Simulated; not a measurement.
**SnH₂+ (doublet): correlated methods under varied settings at distance Sn1–H2 = 5.694 Å**

Aim: run SnH₂+ (doublet) at one geometry under a spread of methods and options, and see what each costs and gives.

Method: the settings change from run to run; program: unnamed code, Gaussian basis.

25 further runs of the same task are left out: 6 for a known fault of the program, 19 that didn't finish.

### Step 1. What is computed

The geometry derives from a PBE0/def2-TZVP stationary point (not a proven minimum). One bond is set to the value named and the two fragments are kept rigid. No spin-orbit coupling is included. Elements past krypton take def2 core potentials.

3 atoms, charge 1, spin multiplicity 2.

Atoms are counted from 1 here; the program's logs count them from 0.

Bond lengths: Sn1–H3 1.655 Å.

### Step 2. MP2 on UHF/def2-mTZVP

File in.yaml:

```yaml
crystal:
  periodic: [false, false, false]
  atoms:
    - {symbol: Sn, position_ang: [0.000000, 0.000000, -1.346200]}
    - {symbol: H, position_ang: [0.000000, 0.000000, 4.347800]}
    - {symbol: H, position_ang: [0.000000, 0.000000, -3.001600]}
basis:
  gaussian: {orbitals: def2-mTZVP}
total_charge: 1
magnetization: {spin_polarized: true, initial_magnetization: 1}
correlation: {method: mp2, electrons: outside_noble_gas}
scf: {lower_state_search: off}
```

The run is started by

```sh
$ dft run in.yaml --threads 1 --pin off --events-out ev --progress --plain --max-ram 2393MiB
```

The log of the run:

```text
Functional definition: HF
  name "HF"
  cite "Fock, Z. Phys. 61, 126 (1930) doi:10.1007/BF01340294"
  parent pbe
  exchange = exact_x
  correlation = 0
these checks for a lower state are left out or cut short: stability, starts, cluster_reference, orbital_swaps, neighbouring_geometries, increment
504 factors; integrals over basis functions are off by at most 2.8e-4 eV
mean field evaluation 1: about -5826.7601 eV, gradient 6.5e0 eV
mean field evaluation 2: about -5826.7838 eV, gradient 6.6e0 eV
mean field evaluation 4: about -5827.2832 eV, gradient 4.9e-1 eV
mean field evaluation 8: about -5827.2898 eV, gradient 2.6e-4 eV
mean field -5827.28987064 eV, -214.1489528672 hartree, gradient 3.1e-6 eV, S^2 0.750000; 0 other end points of the search recorded, 0 dependent functions left out
9 core orbitals not correlated: weight in the atoms' cores, before any rotation towards them, 0.999 or more for the frozen orbitals, at most 0.001 for the correlated occupied ones
reference -5827.28987064 eV, -214.1489528672 hartree; 3, 2 occupied and 30, 31 virtual orbitals, 504 factors
second order -1.18507528 eV of doubles, -0.00000000 eV of singles
Total energy: -5828.47494593 eV, -214.1925035806 hartree
Checks for a lower state left out: stability, starts, cluster_reference, orbital_swaps, neighbouring_geometries, increment
```

It took 0.42 s on 1 thread of Intel Xeon Platinum 8488C, shared host.

From the report: ⟨S²⟩ of the determinant 0.750 (pure doublet: 0.75).

### Step 3. CCSDT on ROHF/def2-SVP

File in.yaml:

```yaml
crystal:
  periodic: [false, false, false]
  atoms:
    - {symbol: Sn, position_ang: [0.000000, 0.000000, -1.346200]}
    - {symbol: H, position_ang: [0.000000, 0.000000, 4.347800]}
    - {symbol: H, position_ang: [0.000000, 0.000000, -3.001600]}
basis:
  gaussian: {orbitals: def2-SVP}
total_charge: 1
magnetization: {spin_polarized: false, initial_magnetization: 1}
correlation: {method: ccsdt, electrons: outside_noble_gas, diis_vectors: 12}
```

Same command.

The log of the run (excerpt; [...] marks lines left out):

```text
Functional definition: HF
  name "HF"
  cite "Fock, Z. Phys. 61, 126 (1930) doi:10.1007/BF01340294"
  parent pbe
[...]
722 factors; integrals over basis functions are off by at most 2.1e-7 eV
[...]
mean field -5827.23561880 eV, -214.1469591488 hartree, gradient 2.4e-6 eV, S^2 0.750000; 0 other end points of the search recorded, 0 dependent functions left out
[...]
9 core orbitals not correlated: weight in the atoms' cores, before any rotation towards them, 0.999 or more for the frozen orbitals, at most 0.001 for the correlated occupied ones
reference -5827.23561880 eV, -214.1469591488 hartree; 3, 2 occupied and 24, 25 virtual orbitals, 722 factors
second order -1.29776169 eV of doubles, -0.00000024 eV of singles
cycle   1  -1.63161108 eV  change   -3.3e-1 eV  update   5.8e-2
[...]
cycle  11  -1.83179225 eV  change   -2.0e-8 eV  update   1.9e-7
Total energy: -5829.06741105 eV, -214.2142762724 hartree
```

Wall time 2.2 s (1 thread of Intel Xeon Platinum 8488C, shared host).

From the report: correlation -1.8318 eV; T1 0.009; largest double amplitude 0.07.

### Step 4. MP2 on UHF/def2-SVPD

File in.yaml:

```yaml
crystal:
  periodic: [false, false, false]
  atoms:
    - {symbol: Sn, position_ang: [0.000000, 0.000000, -1.346200]}
    - {symbol: H, position_ang: [0.000000, 0.000000, 4.347800]}
    - {symbol: H, position_ang: [0.000000, 0.000000, -3.001600]}
basis:
  gaussian: {orbitals: def2-SVPD}
total_charge: 1
magnetization: {spin_polarized: true, initial_magnetization: 1}
correlation: {method: mp2, electrons: all}
accuracy: high
```

Same command.

The log of the run:

```text
Functional definition: HF
  name "HF"
  cite "Fock, Z. Phys. 61, 126 (1930) doi:10.1007/BF01340294"
  parent pbe
  exchange = exact_x
  correlation = 0
1024 factors; integrals over basis functions are off by at most 2.5e-9 eV
mean field evaluation 1: about -5826.7866 eV, gradient 6.2e0 eV
mean field evaluation 2: about -5826.8030 eV, gradient 6.2e0 eV
mean field evaluation 4: about -5827.2431 eV, gradient 3.4e-1 eV
mean field evaluation 8: about -5827.2488 eV, gradient 1.6e-4 eV
mean field evaluation 16: about -5827.2489 eV, gradient 1.2e-8 eV
mean field evaluation 32: about -5827.2487 eV, gradient 3.0e-2 eV
mean field -5827.24885104 eV, -214.1474454246 hartree, gradient 1.6e-8 eV, S^2 0.750000; 4 other end points of the search recorded, 0 dependent functions left out
reference -5827.24885104 eV, -214.1474454246 hartree; 12, 11 occupied and 36, 37 virtual orbitals, 1024 factors
second order -2.49617619 eV of doubles, -0.00000000 eV of singles
Total energy: -5829.74502724 eV, -214.2391782078 hartree
```

Run time: 1.9 s. Hardware: 1 thread of Intel Xeon Platinum 8488C, shared host.

From the report: ⟨S²⟩ of the determinant 0.750 (pure doublet: 0.75).

### Step 5. NEVPT2(7,4)/def2-SVP

File in.yaml:

```yaml
crystal:
  periodic: [false, false, false]
  atoms:
    - {symbol: Sn, position_ang: [0.000000, 0.000000, -1.346200]}
    - {symbol: H, position_ang: [0.000000, 0.000000, 4.347800]}
    - {symbol: H, position_ang: [0.000000, 0.000000, -3.001600]}
basis:
  gaussian: {orbitals: def2-SVP}
total_charge: 1
magnetization: {spin_polarized: false, initial_magnetization: 1}
correlation: {method: sc_nevpt2, electrons: all, active_space: {window: {electrons: 7, orbitals: 4}}}
scf: {lower_state_search: light}
```

Same command.

The log of the run:

```text
Functional definition: HF
  name "HF"
  cite "Fock, Z. Phys. 61, 126 (1930) doi:10.1007/BF01340294"
  parent pbe
  exchange = exact_x
  correlation = 0
444 factors; integrals over basis functions are off by at most 5.3e-4 eV
mean field evaluation 1: about -5826.7430 eV, gradient 8.3e0 eV
mean field evaluation 2: about -5826.7526 eV, gradient 8.3e0 eV
mean field evaluation 4: about -5827.2343 eV, gradient 3.9e-1 eV
mean field evaluation 8: about -5827.2346 eV, gradient 2.3e-1 eV
mean field -5827.23558870 eV, -214.1469580426 hartree, gradient 2.3e-6 eV, S^2 0.750000; 0 other end points of the search recorded, 0 dependent functions left out
reference -5827.23558870 eV, -214.1469580426 hartree; 12, 11 occupied and 24, 25 virtual orbitals, 444 factors
state -5827.23558870 eV, -214.1469580426 hartree
state -5827.23558870 eV, -214.1469580426 hartree; corrected -5829.30001131 eV, -214.2228241741 hartree
WARN: 3 active orbitals are nearly empty or full. The corrections depend on them more than the energy does, and are more stable in an active space without them
Total energy: -5829.30001131 eV, -214.2228241741 hartree
```

Wall time 0.6 s (1 thread of Intel Xeon Platinum 8488C, shared host).

From the report: 3 determinants; active occupations 2.00, 2.00, 2.00, 1.00. The report marks this result as in doubt.

### Step 6. CASSCF(1,3)/def2-SVP

in.yaml, as its differences from that of step 5:

```diff
@@ -10,3 +10,4 @@
 magnetization: {spin_polarized: false, initial_magnetization: 1}
-correlation: {method: sc_nevpt2, electrons: all, active_space: {window: {electrons: 7, orbitals: 4}}}
-scf: {lower_state_search: light}
+correlation: {active_space: {window: {electrons: 1, orbitals: 3}}}
+scf: {lower_state_search: full}
+output: {forces: true}
```

Same command.

The log of the run (excerpt; [...] marks lines left out):

```text
Functional definition: HF
  name "HF"
  cite "Fock, Z. Phys. 61, 126 (1930) doi:10.1007/BF01340294"
  parent pbe
[...]
444 factors; integrals over basis functions are off by at most 5.3e-4 eV
[...]
mean field -5827.23558870 eV, -214.1469580426 hartree, gradient 2.3e-6 eV, S^2 0.750000; 3 other end points of the search recorded, 0 dependent functions left out
reference -5827.23558870 eV, -214.1469580426 hartree; 12, 11 occupied and 24, 25 virtual orbitals, 444 factors
state -5827.23558870 eV, -214.1469580426 hartree
[...]
Total energy: -5827.23558870 eV, -214.1469580426 hartree
Atom 0 at     0.000000     0.000000    -1.346200 Å, force     0.000000    -0.000000     1.544903 eV/Å
Atom 1 at     0.000000     0.000000     4.347800 Å, force     0.000000    -0.000000    -0.000786 eV/Å
Atom 2 at     0.000000     0.000000    -3.001600 Å, force    -0.000000     0.000000    -1.544118 eV/Å
Dipole moment:     0.000000    -0.000000    -0.181497 e Å
```

Run time: 0.63 s. Hardware: 1 thread of Intel Xeon Platinum 8488C, shared host.

From the report: 3 determinants; active occupations 1.00, 0.00, 0.00. With so small a space the active step adds no correlation: the energy is the mean field's.

### Step 7. CASSCF(1,6)/def2-SVPD

File in.yaml:

```yaml
crystal:
  periodic: [false, false, false]
  atoms:
    - {symbol: Sn, position_ang: [0.000000, 0.000000, -1.346200]}
    - {symbol: H, position_ang: [0.000000, 0.000000, 4.347800]}
    - {symbol: H, position_ang: [0.000000, 0.000000, -3.001600]}
basis:
  gaussian: {orbitals: def2-SVPD}
total_charge: 1
magnetization: {spin_polarized: false, initial_magnetization: 1}
correlation: {active_space: {window: {electrons: 1, orbitals: 6}, states: [{multiplicity: 2, weights: [0.5, 1, 0.5, 0.5]}], root: 2}}
output: {forces: true}
```

Same command.

The log of the run (excerpt; [...] marks lines left out):

```text
Functional definition: HF
  name "HF"
  cite "Fock, Z. Phys. 61, 126 (1930) doi:10.1007/BF01340294"
  parent pbe
[...]
963 factors; integrals over basis functions are off by at most 1.8e-7 eV
[...]
mean field -5827.24885072 eV, -214.1474454127 hartree, gradient 7.7e-7 eV, S^2 0.750000; 0 other end points of the search recorded, 0 dependent functions left out
reference -5827.24885072 eV, -214.1474454127 hartree; 12, 11 occupied and 36, 37 virtual orbitals, 963 factors
state -5825.87633690 eV, -214.0970064602 hartree
state -5820.93124740 eV, -213.9152777730 hartree
state -5820.92894597 eV, -213.9151931971 hartree
state -5817.00854875 eV, -213.7711212564 hartree
[...]
Total energy: -5820.92894597 eV, -213.9151931971 hartree
Atom 0 at     0.000000     0.000000    -1.346200 Å, force     0.000000    -0.000000     1.910148 eV/Å
Atom 1 at     0.000000     0.000000     4.347800 Å, force     0.000000     0.000000    -0.131262 eV/Å
Atom 2 at     0.000000     0.000000    -3.001600 Å, force    -0.000000     0.000000    -1.778886 eV/Å
Dipole moment:    -0.000000    -0.000000     2.707227 e Å
```

Wall time 4.7 s (1 thread of Intel Xeon Platinum 8488C, shared host).

From the report: 6 determinants; active occupations (of the averaged states) 0.40, 0.20, 0.20, 0.20, 0.00, 0.00.

### Step 8. CCSD(T)/def2-SVP

File in.yaml:

```yaml
crystal:
  periodic: [false, false, false]
  atoms:
    - {symbol: Sn, position_ang: [0.000000, 0.000000, -1.346200]}
    - {symbol: H, position_ang: [0.000000, 0.000000, 4.347800]}
    - {symbol: H, position_ang: [0.000000, 0.000000, -3.001600]}
basis:
  gaussian: {orbitals: def2-SVP}
total_charge: 1
magnetization: {spin_polarized: false, initial_magnetization: 1}
hamiltonian: {xc: {name: PBE0}}
correlation: {method: ccsd_t, electrons: outside_noble_gas}
scf: {lower_state_search: off}
```

The command is unchanged.

The log of the run (excerpt; [...] marks lines left out):

```text
Functional definition: PBE0
  name "PBE0"
  cite "Adamo & Barone, J. Chem. Phys. 110, 6158 (1999) doi:10.1063/1.478522"
  cite "Perdew, Burke & Ernzerhof, Phys. Rev. Lett. 77, 3865 (1996) doi:10.1103/PhysRevLett.77.3865"
  parent pbe
[...]
444 factors; integrals over basis functions are off by at most 5.3e-4 eV
[...]
mean field -5852.64852845 eV, -215.0808663528 hartree, gradient 2.2e-6 eV, S^2 0.750000; 0 other end points of the search recorded, 0 dependent functions left out
9 core orbitals not correlated: weight in the atoms' cores, before any rotation towards them, 0.998 or more for the frozen orbitals, at most 0.001 for the correlated occupied ones
reference -5827.05658480 eV, -214.1403797704 hartree; 3, 2 occupied and 24, 25 virtual orbitals, 444 factors
second order -1.33934901 eV of doubles, -0.08439323 eV of singles
cycle   1  -1.75036301 eV  change   -3.3e-1 eV  update   5.5e-2
[...]
cycle   9  -1.91067754 eV  change    1.9e-6 eV  update   1.2e-6
perturbative correction -0.02132496 eV, -0.0007836777 hartree
Total energy: -5828.98858729 eV, -214.2113795526 hartree
Checks for a lower state left out: stability, starts, cluster_reference, orbital_swaps, neighbouring_geometries, increment
```

Run time: 1 s. Hardware: 1 thread of Intel Xeon Platinum 8488C, shared host.

From the report: correlation -1.9320 eV; T1 0.019; largest double amplitude 0.07. The orbitals are Kohn-Sham ones, so correlation energy and T1 don't compare with those on Hartree-Fock orbitals.

### Step 9. BCCD on UHF/def2-mTZVP

File in.yaml:

```yaml
crystal:
  periodic: [false, false, false]
  atoms:
    - {symbol: Sn, position_ang: [0.000000, 0.000000, -1.346200]}
    - {symbol: H, position_ang: [0.000000, 0.000000, 4.347800]}
    - {symbol: H, position_ang: [0.000000, 0.000000, -3.001600]}
basis:
  gaussian: {orbitals: def2-mTZVP}
total_charge: 1
magnetization: {spin_polarized: true, initial_magnetization: 1}
hamiltonian: {pseudopotentials: {relativity: none}}
correlation: {method: bccd, electrons: outside_noble_gas, diis_vectors: 1}
output: {forces: true}
```

Launched as before.

The log of the run (excerpt; [...] marks lines left out):

```text
Functional definition: HF
  name "HF"
  cite "Fock, Z. Phys. 61, 126 (1930) doi:10.1007/BF01340294"
  parent pbe
[...]
504 factors; integrals over basis functions are off by at most 2.8e-4 eV
[...]
mean field -5827.28987064 eV, -214.1489528672 hartree, gradient 3.1e-6 eV, S^2 0.750000; 7 other end points of the search recorded, 0 dependent functions left out
determinant -5827.28987064 eV, -214.1489528672 hartree, with singles and doubles -5828.96579081 eV, -214.2105417975 hartree
determinant -5825.56569051 eV, -214.0855904158 hartree, with singles and doubles -5826.78532342 eV, -214.1304110988 hartree
determinant -5825.03322080 eV, -214.0660225151 hartree, with singles and doubles -5826.40569574 eV, -214.1164600387 hartree
determinant -5825.03314228 eV, -214.0660196294 hartree, with singles and doubles -5826.40551001 eV, -214.1164532135 hartree
9 core orbitals not correlated: weight in the atoms' cores, before any rotation towards them, 0.999 or more for the frozen orbitals, at most 0.001 for the correlated occupied ones
reference -5827.28987064 eV, -214.1489528672 hartree; 3, 2 occupied and 30, 31 virtual orbitals, 504 factors
second order -1.18507528 eV of doubles, -0.00000000 eV of singles
cycle   1  -1.65713962 eV  change   -4.7e-2 eV  update   1.3e-2
[...]
cycle  12  -1.66250891 eV  change    8.0e-8 eV  update   1.8e-7
[...]
Total energy: -5828.95237955 eV, -214.2100489428 hartree
Atom 0 at     0.000000     0.000000    -1.346200 Å, force     0.000000    -0.000000     1.883745 eV/Å
Atom 1 at     0.000000     0.000000     4.347800 Å, force     0.000000    -0.000000    -0.000581 eV/Å
Atom 2 at     0.000000     0.000000    -3.001600 Å, force     0.000000    -0.000000    -1.883164 eV/Å
Dipole moment:     0.000000    -0.000000    -0.181241 e Å
```

Run time: 2.6 s. Hardware: 1 thread of Intel Xeon Platinum 8488C, shared host.

From the report: ⟨S²⟩ of the determinant 0.750 (pure doublet: 0.75); correlation -1.6625 eV; largest double amplitude 0.07.

### Step 10. NEVPT2(3,10)/def2-SVP

File in.yaml:

```yaml
crystal:
  periodic: [false, false, false]
  atoms:
    - {symbol: Sn, position_ang: [0.000000, 0.000000, -1.346200]}
    - {symbol: H, position_ang: [0.000000, 0.000000, 4.347800]}
    - {symbol: H, position_ang: [0.000000, 0.000000, -3.001600]}
basis:
  gaussian: {orbitals: def2-SVP}
total_charge: 1
magnetization: {spin_polarized: false, initial_magnetization: 1}
correlation: {method: sc_nevpt2, electrons: outside_noble_gas, active_space: {window: {electrons: 3, orbitals: 10}}}
output: {forces: true}
```

The command is unchanged.

The log of the run (excerpt; [...] marks lines left out):

```text
Functional definition: HF
  name "HF"
  cite "Fock, Z. Phys. 61, 126 (1930) doi:10.1007/BF01340294"
  parent pbe
[...]
444 factors; integrals over basis functions are off by at most 5.3e-4 eV
[...]
mean field -5827.23558870 eV, -214.1469580426 hartree, gradient 2.3e-6 eV, S^2 0.750000; 0 other end points of the search recorded, 0 dependent functions left out
reference -5827.23558870 eV, -214.1469580426 hartree; 12, 11 occupied and 24, 25 virtual orbitals, 444 factors
state -5828.07642184 eV, -214.1778580905 hartree
state -5828.07642184 eV, -214.1778580905 hartree; corrected -5828.77488337 eV, -214.2035260785 hartree
WARN: 4 active orbitals are nearly empty or full. The corrections depend on them more than the energy does, and are more stable in an active space without them
[...]
Total energy: -5828.77488337 eV, -214.2035260785 hartree
Atom 0 at     0.000000     0.000000    -1.346200 Å, force     0.000000    -0.000000     1.560329 eV/Å
Atom 1 at     0.000000     0.000000     4.347800 Å, force     0.000000    -0.000000    -0.001006 eV/Å
Atom 2 at     0.000000     0.000000    -3.001600 Å, force    -0.000000     0.000000    -1.559323 eV/Å
Dipole moment:    -0.000000     0.000000    -0.137262 e Å
```

Run time: 9.5 s. Hardware: 1 thread of Intel Xeon Platinum 8488C, shared host.

From the report: 231 determinants; active occupations 1.91, 1.00, 0.04, 0.04, 0.01, 0.00, 0.00, 0.00, 0.00, 0.00. The report marks this result as in doubt.

### Step 11. The runs in one table

Where basis and cores are those of an earlier FCI/def2-SVP run (-5829.0682 eV), and the state is the same kind, the miss against it is given. † marks a result that the program doubts.

```tsv
level	correlated	functions	energy (eV)	from FCI (meV)	time
MP2 on UHF/def2-mTZVP	outside noble gas	42	-5828.4749		0.42 s
CCSDT on ROHF/def2-SVP	outside noble gas	36	-5829.0674	0.8	2.2 s
MP2 on UHF/def2-SVPD	all	48	-5829.7450		1.9 s
NEVPT2(7,4)/def2-SVP †	all	36	-5829.3000		0.6 s
CASSCF(1,3)/def2-SVP		36	-5827.2356	1832.6	0.63 s
CASSCF(1,6)/def2-SVPD (excited root 2 of an average)		48	-5820.9289		4.7 s
CCSD(T)/def2-SVP (on PBE0 orbitals)	outside noble gas	36	-5828.9886	79.6	1 s
BCCD on UHF/def2-mTZVP	outside noble gas	42	-5828.9524		2.6 s
NEVPT2(3,10)/def2-SVP †	outside noble gas	36	-5828.7749	293.3	9.5 s
```

### Step 12. Summary of results

```
quantity                           value
    runs                               9
quickest   MP2 on UHF/def2-mTZVP, 0.42 s
 slowest  NEVPT2(3,10)/def2-SVP †, 9.5 s
```

Total energies in different bases, with other cores or another treatment of relativity can't be set against each other. NEVPT2(3,10)/def2-SVP † took 23 times as long as MP2 on UHF/def2-mTZVP; the jobs differ in more than the method. Among the correlated runs with a miss given, it spans +1 to +293 meV. Hartree-Fock, CASSCF and CASCI lack dynamic correlation by design. Cores frozen from Kohn-Sham orbitals shift the total energy.
